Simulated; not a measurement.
# WNH (triplet): wB97M-V, B2PLYP, RPA-PBE over vertical spin and charge gaps and displaced geometries, def2-SVP

Aim: run WNH (triplet) with these functionals over vertical spin and charge gaps and displaced geometries, and hold them against the top wave-function level at the same points.

The runs use an electronic-structure code, Gaussian basis; def2-SVP, all electrons in the functionals, frozen cores in the correlation of double hybrids and RPA.

Plan: wB97M-V, B2PLYP, RPA-PBE, at charge 0, triplet; charge 0, singlet; charge 0, quintet; charge 1, doublet; charge 1, quartet; displaced geometry v1; displaced geometry v2.

22 further runs of the same task are left out: 1 for a known fault of the program, 8 that didn't finish, 13 set aside as unsound or not needed. Runs told in other sessions of the task aren't counted.

## 1. The geometry

The geometry is a PBE0/def2-TZVP stationary point (not a proven minimum). No spin-orbit coupling is included. Elements past krypton take def2 core potentials.

3 atoms, charge 0, spin multiplicity 3.

Atoms are counted from 1 here; the program's logs count them from 0.

Bond lengths: W1–N2 1.692 Å, N2–H3 1.008 Å. Angles: W1–N2–H3 180.0°.

No dispersion term is added; wB97M-V holds VV10 nonlocal correlation.

The geometry shown and the zero of energy belong to the point charge 0, triplet. The yardstick, UCCSD(T), and other wave-function levels (R restricted, U unrestricted, valence and pair active spaces) come from earlier runs.

## 2. wB97M-V, charge 0, triplet

Contents of in.yaml:

```yaml
crystal:
  periodic: [false, false, false]
  atoms:
    - {symbol: W, position_ang: [0.000000, 0.000000, -1.464300]}
    - {symbol: N, position_ang: [0.000000, 0.000000, 0.228100]}
    - {symbol: H, position_ang: [0.000000, 0.000000, 1.236200]}
basis:
  gaussian: {orbitals: def2-SVP}
magnetization: {spin_polarized: true, initial_magnetization: 2}
hamiltonian: {xc: {name: wB97M-V}}
output: {orbitals: {seedname: orbitals}}
```

The run is started by

```
$ dft run in.yaml --threads 1 --pin off --events-out ev --progress --plain --max-ram 2393MiB
```

The log of the run, shortened:

```text
Functional definition: wB97M-V
  name "wB97M-V"
  cite "Mardirossian & Head-Gordon, J. Chem. Phys. 144, 214110 (2016) doi:10.1063/1.4952647"
  cite "Becke, J. Chem. Phys. 107, 8554 (1997) doi:10.1063/1.475007"
  cite "Vydrov & Van Voorhis, J. Chem. Phys. 133, 244103 (2010) doi:10.1063/1.3521275"
  # Of w^i u^j: cxij and so on, Table III.
[...]
  gx(w, u) = 1 - cx + cx01*u + cx10*w
  gss(w, u) = css00 + css04*u^4 + css10*w + css20*w^2 + css43*w^4*u^3
  gos(w, u) = cos00 + cos10*w + (cos20 + cos21*u)*w^2 + (cos60 + cos61*u)*w^6
[...]
      + integral(e_c_pw_mod_opposite_spin*gos(b97_w_opposite, b97_u_opposite)) + vv10(b, c)
512 factors; integrals over basis functions are off by at most 9.5e-4 eV
126 factors; integrals over basis functions are off by at most 7.9e-4 eV
[...]
mean field -3324.60895507 eV, -122.1771255978 hartree, gradient 2.3e-5 eV, S^2 2.080994; 6 other end points of the search recorded, 0 dependent functions left out
reference -3324.60899146 eV, -122.1771269354 hartree; 12, 10 occupied and 39, 41 virtual orbitals, 512 factors
Total energy: -3324.60899146 eV, -122.1771269354 hartree
```

It took 17 s on 1 thread of Arm Neoverse V1, shared host; peak memory 0.25 GiB.

From the report: ⟨S²⟩ of the determinant 2.081 (pure triplet: 2.00).

## 3. wB97M-V, charge 0, singlet

Changes to in.yaml since step 2:

```diff
@@ -8,4 +8,4 @@
   gaussian: {orbitals: def2-SVP}
-magnetization: {spin_polarized: true, initial_magnetization: 2}
+magnetization: {spin_polarized: true, initial_magnetization: 0}
 hamiltonian: {xc: {name: wB97M-V}}
-output: {orbitals: {seedname: orbitals}}
+output: {forces: true, orbitals: {seedname: orbitals}}
```

Same command.

The log of the run, shortened:

```text
Functional definition: wB97M-V
  name "wB97M-V"
  cite "Mardirossian & Head-Gordon, J. Chem. Phys. 144, 214110 (2016) doi:10.1063/1.4952647"
  cite "Becke, J. Chem. Phys. 107, 8554 (1997) doi:10.1063/1.475007"
  cite "Vydrov & Van Voorhis, J. Chem. Phys. 133, 244103 (2010) doi:10.1063/1.3521275"
  # Of w^i u^j: cxij and so on, Table III.
[...]
  gx(w, u) = 1 - cx + cx01*u + cx10*w
  gss(w, u) = css00 + css04*u^4 + css10*w + css20*w^2 + css43*w^4*u^3
  gos(w, u) = cos00 + cos10*w + (cos20 + cos21*u)*w^2 + (cos60 + cos61*u)*w^6
[...]
      + integral(e_c_pw_mod_opposite_spin*gos(b97_w_opposite, b97_u_opposite)) + vv10(b, c)
512 factors; integrals over basis functions are off by at most 9.5e-4 eV
126 factors; integrals over basis functions are off by at most 7.9e-4 eV
[...]
mean field -3324.11938630 eV, -122.1591342774 hartree, gradient 2.2e-5 eV, S^2 1.000575; 8 other end points of the search recorded, 0 dependent functions left out
[...]
reference -3324.11942300 eV, -122.1591356261 hartree; 11, 11 occupied and 40, 40 virtual orbitals, 512 factors
Total energy: -3324.11942300 eV, -122.1591356261 hartree
Atom 0 at     0.000000     0.000000    -1.464300 Å, force    -0.000000    -0.000000     0.254463 eV/Å
Atom 1 at     0.000000     0.000000     0.228100 Å, force    -0.000000     0.000000    -0.545955 eV/Å
Atom 2 at     0.000000     0.000000     1.236200 Å, force    -0.000000    -0.000000     0.291492 eV/Å
Dipole moment:    -0.000000    -0.000000    -0.053040 e Å
```

Wall time 35 s (1 thread of Arm Neoverse V1, shared host); peak memory 0.25 GiB.

From the report: ⟨S²⟩ of the determinant 1.001 (pure singlet: 0.00). The determinant of wB97M-V (⟨S²⟩ 1.00) is far from a pure spin state, so its energy mixes those of several spin states; that is harmless only where they are near-degenerate.

From charge 0, triplet: +11.3 kcal/mol.

## 4. wB97M-V, charge 0, quintet

Changes to in.yaml since step 3:

```diff
@@ -8,4 +8,4 @@
   gaussian: {orbitals: def2-SVP}
-magnetization: {spin_polarized: true, initial_magnetization: 0}
+magnetization: {spin_polarized: true, initial_magnetization: 4}
 hamiltonian: {xc: {name: wB97M-V}}
-output: {forces: true, orbitals: {seedname: orbitals}}
+output: {orbitals: {seedname: orbitals}}
```

The command is unchanged.

The log of the run, shortened:

```text
Functional definition: wB97M-V
  name "wB97M-V"
  cite "Mardirossian & Head-Gordon, J. Chem. Phys. 144, 214110 (2016) doi:10.1063/1.4952647"
  cite "Becke, J. Chem. Phys. 107, 8554 (1997) doi:10.1063/1.475007"
  cite "Vydrov & Van Voorhis, J. Chem. Phys. 133, 244103 (2010) doi:10.1063/1.3521275"
  # Of w^i u^j: cxij and so on, Table III.
[...]
  gx(w, u) = 1 - cx + cx01*u + cx10*w
  gss(w, u) = css00 + css04*u^4 + css10*w + css20*w^2 + css43*w^4*u^3
  gos(w, u) = cos00 + cos10*w + (cos20 + cos21*u)*w^2 + (cos60 + cos61*u)*w^6
[...]
      + integral(e_c_pw_mod_opposite_spin*gos(b97_w_opposite, b97_u_opposite)) + vv10(b, c)
512 factors; integrals over basis functions are off by at most 9.5e-4 eV
126 factors; integrals over basis functions are off by at most 7.9e-4 eV
[...]
mean field -3323.44359671 eV, -122.1342994683 hartree, gradient 1.3e-5 eV, S^2 6.028578; 1 other end points of the search recorded, 0 dependent functions left out
reference -3323.44363085 eV, -122.1343007228 hartree; 13, 9 occupied and 38, 42 virtual orbitals, 512 factors
Total energy: -3323.44363085 eV, -122.1343007228 hartree
```

Wall time 19 s (1 thread of Arm Neoverse V1, shared host); peak memory 0.25 GiB.

From the report: ⟨S²⟩ of the determinant 6.029 (pure quintet: 6.00).

From charge 0, triplet: +26.9 kcal/mol.

## 5. wB97M-V, charge 1, doublet

Changes to in.yaml since step 4:

```diff
@@ -8,4 +8,5 @@
   gaussian: {orbitals: def2-SVP}
-magnetization: {spin_polarized: true, initial_magnetization: 4}
+total_charge: 1
+magnetization: {spin_polarized: true, initial_magnetization: 1}
 hamiltonian: {xc: {name: wB97M-V}}
-output: {orbitals: {seedname: orbitals}}
+output: {forces: true, orbitals: {seedname: orbitals}}
```

The command is unchanged.

The log of the run, shortened:

```text
Functional definition: wB97M-V
  name "wB97M-V"
  cite "Mardirossian & Head-Gordon, J. Chem. Phys. 144, 214110 (2016) doi:10.1063/1.4952647"
  cite "Becke, J. Chem. Phys. 107, 8554 (1997) doi:10.1063/1.475007"
  cite "Vydrov & Van Voorhis, J. Chem. Phys. 133, 244103 (2010) doi:10.1063/1.3521275"
  # Of w^i u^j: cxij and so on, Table III.
[...]
  gx(w, u) = 1 - cx + cx01*u + cx10*w
  gss(w, u) = css00 + css04*u^4 + css10*w + css20*w^2 + css43*w^4*u^3
  gos(w, u) = cos00 + cos10*w + (cos20 + cos21*u)*w^2 + (cos60 + cos61*u)*w^6
[...]
      + integral(e_c_pw_mod_opposite_spin*gos(b97_w_opposite, b97_u_opposite)) + vv10(b, c)
512 factors; integrals over basis functions are off by at most 9.5e-4 eV
126 factors; integrals over basis functions are off by at most 7.9e-4 eV
[...]
mean field -3316.98773711 eV, -121.8970510037 hartree, gradient 2.1e-5 eV, S^2 1.655126; 7 other end points of the search recorded, 0 dependent functions left out
[...]
reference -3316.98778076 eV, -121.8970526080 hartree; 11, 10 occupied and 40, 41 virtual orbitals, 512 factors
Total energy: -3316.98778076 eV, -121.8970526080 hartree
Atom 0 at     0.000000     0.000000    -1.464300 Å, force    -0.000000    -0.000000     1.226487 eV/Å
Atom 1 at     0.000000     0.000000     0.228100 Å, force    -0.000000     0.000000    -2.053767 eV/Å
Atom 2 at     0.000000     0.000000     1.236200 Å, force    -0.000000    -0.000000     0.827280 eV/Å
Dipole moment:    -0.000000    -0.000000    -0.179512 e Å
```

It took 32 s on 1 thread of Arm Neoverse V1, shared host; peak memory 0.25 GiB.

From the report: ⟨S²⟩ of the determinant 1.655 (pure doublet: 0.75). The determinant of wB97M-V (⟨S²⟩ 1.66) is far from a pure spin state, so its energy mixes those of several spin states; that is harmless only where they are near-degenerate.

From charge 0, triplet: +175.7 kcal/mol.

## 6. wB97M-V, charge 1, quartet

Changes to in.yaml since step 5:

```diff
@@ -9,3 +9,3 @@
 total_charge: 1
-magnetization: {spin_polarized: true, initial_magnetization: 1}
+magnetization: {spin_polarized: true, initial_magnetization: 3}
 hamiltonian: {xc: {name: wB97M-V}}
```

Launched as before.

The log of the run, shortened:

```text
Functional definition: wB97M-V
  name "wB97M-V"
  cite "Mardirossian & Head-Gordon, J. Chem. Phys. 144, 214110 (2016) doi:10.1063/1.4952647"
  cite "Becke, J. Chem. Phys. 107, 8554 (1997) doi:10.1063/1.475007"
  cite "Vydrov & Van Voorhis, J. Chem. Phys. 133, 244103 (2010) doi:10.1063/1.3521275"
  # Of w^i u^j: cxij and so on, Table III.
[...]
  gx(w, u) = 1 - cx + cx01*u + cx10*w
  gss(w, u) = css00 + css04*u^4 + css10*w + css20*w^2 + css43*w^4*u^3
  gos(w, u) = cos00 + cos10*w + (cos20 + cos21*u)*w^2 + (cos60 + cos61*u)*w^6
[...]
      + integral(e_c_pw_mod_opposite_spin*gos(b97_w_opposite, b97_u_opposite)) + vv10(b, c)
512 factors; integrals over basis functions are off by at most 9.5e-4 eV
126 factors; integrals over basis functions are off by at most 7.9e-4 eV
[...]
mean field -3317.62962948 eV, -121.9206401133 hartree, gradient 6.2e-6 eV, S^2 3.820336; 0 other end points of the search recorded, 0 dependent functions left out
[...]
reference -3317.62967388 eV, -121.9206417450 hartree; 12, 9 occupied and 39, 42 virtual orbitals, 512 factors
Total energy: -3317.62967388 eV, -121.9206417450 hartree
Atom 0 at     0.000000     0.000000    -1.464300 Å, force    -0.000000    -0.000000     0.544906 eV/Å
Atom 1 at     0.000000     0.000000     0.228100 Å, force    -0.000000     0.000000    -1.323453 eV/Å
Atom 2 at     0.000000     0.000000     1.236200 Å, force    -0.000000    -0.000000     0.778546 eV/Å
Dipole moment:    -0.000000    -0.000000    -0.234862 e Å
```

Wall time 13 s (1 thread of Arm Neoverse V1, shared host).

From the report: ⟨S²⟩ of the determinant 3.820 (pure quartet: 3.75).

From charge 0, triplet: +160.9 kcal/mol.

## 7. wB97M-V, displaced geometry v1

Contents of in.yaml:

```yaml
crystal:
  periodic: [false, false, false]
  atoms:
    - {symbol: W, position_ang: [-0.015433, -0.009008, -1.442660]}
    - {symbol: N, position_ang: [-0.016266, -0.025151, 0.238587]}
    - {symbol: H, position_ang: [0.031698, 0.034159, 1.204073]}
basis:
  gaussian: {orbitals: def2-SVP}
magnetization: {spin_polarized: true, initial_magnetization: 2}
hamiltonian: {xc: {name: wB97M-V}}
output: {orbitals: {seedname: orbitals}}
```

Launched as before.

The log of the run, shortened:

```text
Functional definition: wB97M-V
  name "wB97M-V"
  cite "Mardirossian & Head-Gordon, J. Chem. Phys. 144, 214110 (2016) doi:10.1063/1.4952647"
  cite "Becke, J. Chem. Phys. 107, 8554 (1997) doi:10.1063/1.475007"
  cite "Vydrov & Van Voorhis, J. Chem. Phys. 133, 244103 (2010) doi:10.1063/1.3521275"
  # Of w^i u^j: cxij and so on, Table III.
[...]
  gx(w, u) = 1 - cx + cx01*u + cx10*w
  gss(w, u) = css00 + css04*u^4 + css10*w + css20*w^2 + css43*w^4*u^3
  gos(w, u) = cos00 + cos10*w + (cos20 + cos21*u)*w^2 + (cos60 + cos61*u)*w^6
[...]
      + integral(e_c_pw_mod_opposite_spin*gos(b97_w_opposite, b97_u_opposite)) + vv10(b, c)
512 factors; integrals over basis functions are off by at most 9.5e-4 eV
126 factors; integrals over basis functions are off by at most 7.9e-4 eV
[...]
mean field -3324.54621761 eV, -122.1748200387 hartree, gradient 7.0e-5 eV, S^2 2.074836; 6 other end points of the search recorded, 0 dependent functions left out
reference -3324.54625399 eV, -122.1748213756 hartree; 12, 10 occupied and 39, 41 virtual orbitals, 512 factors
Total energy: -3324.54625399 eV, -122.1748213756 hartree
```

It took 19 s on 1 thread of Arm Neoverse V1, shared host; peak memory 0.25 GiB.

From the report: ⟨S²⟩ of the determinant 2.075 (pure triplet: 2.00).

From charge 0, triplet: +1.4 kcal/mol.

## 8. wB97M-V, displaced geometry v2

Contents of in.yaml:

```yaml
crystal:
  periodic: [false, false, false]
  atoms:
    - {symbol: W, position_ang: [0.084376, 0.005225, -1.469302]}
    - {symbol: N, position_ang: [-0.080498, 0.013599, 0.234691]}
    - {symbol: H, position_ang: [-0.003878, -0.018825, 1.234611]}
basis:
  gaussian: {orbitals: def2-SVP}
magnetization: {spin_polarized: true, initial_magnetization: 2}
hamiltonian: {xc: {name: wB97M-V}}
output: {orbitals: {seedname: orbitals}}
```

Launched as before.

The log of the run, shortened:

```text
Functional definition: wB97M-V
  name "wB97M-V"
  cite "Mardirossian & Head-Gordon, J. Chem. Phys. 144, 214110 (2016) doi:10.1063/1.4952647"
  cite "Becke, J. Chem. Phys. 107, 8554 (1997) doi:10.1063/1.475007"
  cite "Vydrov & Van Voorhis, J. Chem. Phys. 133, 244103 (2010) doi:10.1063/1.3521275"
  # Of w^i u^j: cxij and so on, Table III.
[...]
  gx(w, u) = 1 - cx + cx01*u + cx10*w
  gss(w, u) = css00 + css04*u^4 + css10*w + css20*w^2 + css43*w^4*u^3
  gos(w, u) = cos00 + cos10*w + (cos20 + cos21*u)*w^2 + (cos60 + cos61*u)*w^6
[...]
      + integral(e_c_pw_mod_opposite_spin*gos(b97_w_opposite, b97_u_opposite)) + vv10(b, c)
512 factors; integrals over basis functions are off by at most 9.4e-4 eV
126 factors; integrals over basis functions are off by at most 7.8e-4 eV
[...]
mean field -3324.58226922 eV, -122.1761449110 hartree, gradient 5.1e-5 eV, S^2 2.090405; 5 other end points of the search recorded, 0 dependent functions left out
reference -3324.58230575 eV, -122.1761462536 hartree; 12, 10 occupied and 39, 41 virtual orbitals, 512 factors
Total energy: -3324.58230575 eV, -122.1761462536 hartree
```

It took 19 s on 1 thread of Arm Neoverse V1, shared host; peak memory 0.25 GiB.

From the report: ⟨S²⟩ of the determinant 2.090 (pure triplet: 2.00).

From charge 0, triplet: +0.6 kcal/mol.

## 9. B2PLYP, charge 0, triplet

Contents of in.yaml:

```yaml
crystal:
  periodic: [false, false, false]
  atoms:
    - {symbol: W, position_ang: [0.000000, 0.000000, -1.464300]}
    - {symbol: N, position_ang: [0.000000, 0.000000, 0.228100]}
    - {symbol: H, position_ang: [0.000000, 0.000000, 1.236200]}
basis:
  gaussian: {orbitals: def2-SVP}
magnetization: {spin_polarized: true, initial_magnetization: 2}
hamiltonian: {xc: {name: B2PLYP}}
correlation: {electrons: outside_noble_gas}
```

The command is unchanged.

The log of the run, shortened:

```text
Functional definition: B2PLYP
  name "B2PLYP"
  cite "Grimme, J. Chem. Phys. 124, 034108 (2006) doi:10.1063/1.2148954"
  cite "Becke, Phys. Rev. A 38, 3098 (1988) doi:10.1103/PhysRevA.38.3098"
  cite "Lee, Yang & Parr, Phys. Rev. B 37, 785 (1988) doi:10.1103/PhysRevB.37.785"
[...]
512 factors; integrals over basis functions are off by at most 9.5e-4 eV
[...]
mean field -3317.78507277 eV, -121.9263525487 hartree, gradient 2.9e-6 eV, S^2 2.184886; 4 other end points of the search recorded, 0 dependent functions left out
5 core orbitals not correlated: weight in the atoms' cores, before any rotation towards them, 0.990 or more for the frozen orbitals, at most 0.005 for the correlated occupied ones
reference -3317.78518436 eV, -121.9263566497 hartree; 7, 5 occupied and 39, 41 virtual orbitals, 512 factors
second order -11.27594974 eV of doubles, -0.00000000 eV of singles
Total energy: -3320.82969079 eV, -122.0382401973 hartree
```

Run time: 3.4 s. Hardware: 1 thread of Arm Neoverse V1, shared host.

From the report: ⟨S²⟩ of the determinant 2.185 (pure triplet: 2.00).

## 10. B2PLYP, charge 0, singlet

Changes to in.yaml since step 9:

```diff
@@ -8,3 +8,3 @@
   gaussian: {orbitals: def2-SVP}
-magnetization: {spin_polarized: true, initial_magnetization: 2}
+magnetization: {spin_polarized: true, initial_magnetization: 0}
 hamiltonian: {xc: {name: B2PLYP}}
```

Launched as before.

The log of the run, shortened:

```text
Functional definition: B2PLYP
  name "B2PLYP"
  cite "Grimme, J. Chem. Phys. 124, 034108 (2006) doi:10.1063/1.2148954"
  cite "Becke, Phys. Rev. A 38, 3098 (1988) doi:10.1103/PhysRevA.38.3098"
  cite "Lee, Yang & Parr, Phys. Rev. B 37, 785 (1988) doi:10.1103/PhysRevB.37.785"
[...]
512 factors; integrals over basis functions are off by at most 9.5e-4 eV
[...]
mean field -3317.40394250 eV, -121.9123462696 hartree, gradient 2.6e-6 eV, S^2 1.001514; 10 other end points of the search recorded, 0 dependent functions left out
5 core orbitals not correlated: weight in the atoms' cores, before any rotation towards them, 0.991 or more for the frozen orbitals, at most 0.004 for the correlated occupied ones
reference -3317.40405362 eV, -121.9123503534 hartree; 6, 6 occupied and 40, 40 virtual orbitals, 512 factors
second order -11.72243434 eV of doubles, -0.00000000 eV of singles
Total energy: -3320.56911089 eV, -122.0286640628 hartree
```

Wall time 9.5 s (1 thread of Arm Neoverse V1, shared host).

From the report: ⟨S²⟩ of the determinant 1.002 (pure singlet: 0.00). The determinant of B2PLYP (⟨S²⟩ 1.00) is far from a pure spin state, so its energy mixes those of several spin states; that is harmless only where they are near-degenerate.

From charge 0, triplet: +6.0 kcal/mol.

## 11. B2PLYP, charge 0, quintet

Changes to in.yaml since step 10:

```diff
@@ -8,3 +8,3 @@
   gaussian: {orbitals: def2-SVP}
-magnetization: {spin_polarized: true, initial_magnetization: 0}
+magnetization: {spin_polarized: true, initial_magnetization: 4}
 hamiltonian: {xc: {name: B2PLYP}}
```

Launched as before.

The log of the run, shortened:

```text
Functional definition: B2PLYP
  name "B2PLYP"
  cite "Grimme, J. Chem. Phys. 124, 034108 (2006) doi:10.1063/1.2148954"
  cite "Becke, Phys. Rev. A 38, 3098 (1988) doi:10.1103/PhysRevA.38.3098"
  cite "Lee, Yang & Parr, Phys. Rev. B 37, 785 (1988) doi:10.1103/PhysRevB.37.785"
[...]
512 factors; integrals over basis functions are off by at most 9.5e-4 eV
[...]
mean field -3316.89519414 eV, -121.8936501124 hartree, gradient 4.1e-6 eV, S^2 6.054289; 2 other end points of the search recorded, 0 dependent functions left out
5 core orbitals not correlated: weight in the atoms' cores, before any rotation towards them, 0.989 or more for the frozen orbitals, at most 0.005 for the correlated occupied ones
reference -3316.89531227 eV, -121.8936544534 hartree; 8, 4 occupied and 38, 42 virtual orbitals, 512 factors
second order -10.03265318 eV of doubles, -0.00000000 eV of singles
Total energy: -3319.60412862 eV, -121.9932016185 hartree
```

Wall time 3.9 s (1 thread of Arm Neoverse V1, shared host).

From the report: ⟨S²⟩ of the determinant 6.054 (pure quintet: 6.00).

From charge 0, triplet: +28.3 kcal/mol.

## 12. B2PLYP, charge 1, doublet

Changes to in.yaml since step 11:

```diff
@@ -8,3 +8,4 @@
   gaussian: {orbitals: def2-SVP}
-magnetization: {spin_polarized: true, initial_magnetization: 4}
+total_charge: 1
+magnetization: {spin_polarized: true, initial_magnetization: 1}
 hamiltonian: {xc: {name: B2PLYP}}
```

Launched as before.

The log of the run, shortened:

```text
Functional definition: B2PLYP
  name "B2PLYP"
  cite "Grimme, J. Chem. Phys. 124, 034108 (2006) doi:10.1063/1.2148954"
  cite "Becke, Phys. Rev. A 38, 3098 (1988) doi:10.1103/PhysRevA.38.3098"
  cite "Lee, Yang & Parr, Phys. Rev. B 37, 785 (1988) doi:10.1103/PhysRevB.37.785"
[...]
512 factors; integrals over basis functions are off by at most 9.5e-4 eV
[...]
mean field -3310.52561315 eV, -121.6595723282 hartree, gradient 4.2e-6 eV, S^2 1.751606; 7 other end points of the search recorded, 0 dependent functions left out
5 core orbitals not correlated: weight in the atoms' cores, before any rotation towards them, 0.991 or more for the frozen orbitals, at most 0.004 for the correlated occupied ones
reference -3310.52573182 eV, -121.6595766894 hartree; 6, 5 occupied and 40, 41 virtual orbitals, 512 factors
second order -11.07079677 eV of doubles, -0.00000000 eV of singles
Total energy: -3313.51484695 eV, -121.7694246443 hartree
```

It took 8.5 s on 1 thread of Arm Neoverse V1, shared host.

From the report: ⟨S²⟩ of the determinant 1.752 (pure doublet: 0.75). The determinant of B2PLYP (⟨S²⟩ 1.75) is far from a pure spin state, so its energy mixes those of several spin states; that is harmless only where they are near-degenerate.

From charge 0, triplet: +168.7 kcal/mol.

[end of part 1 of 2]
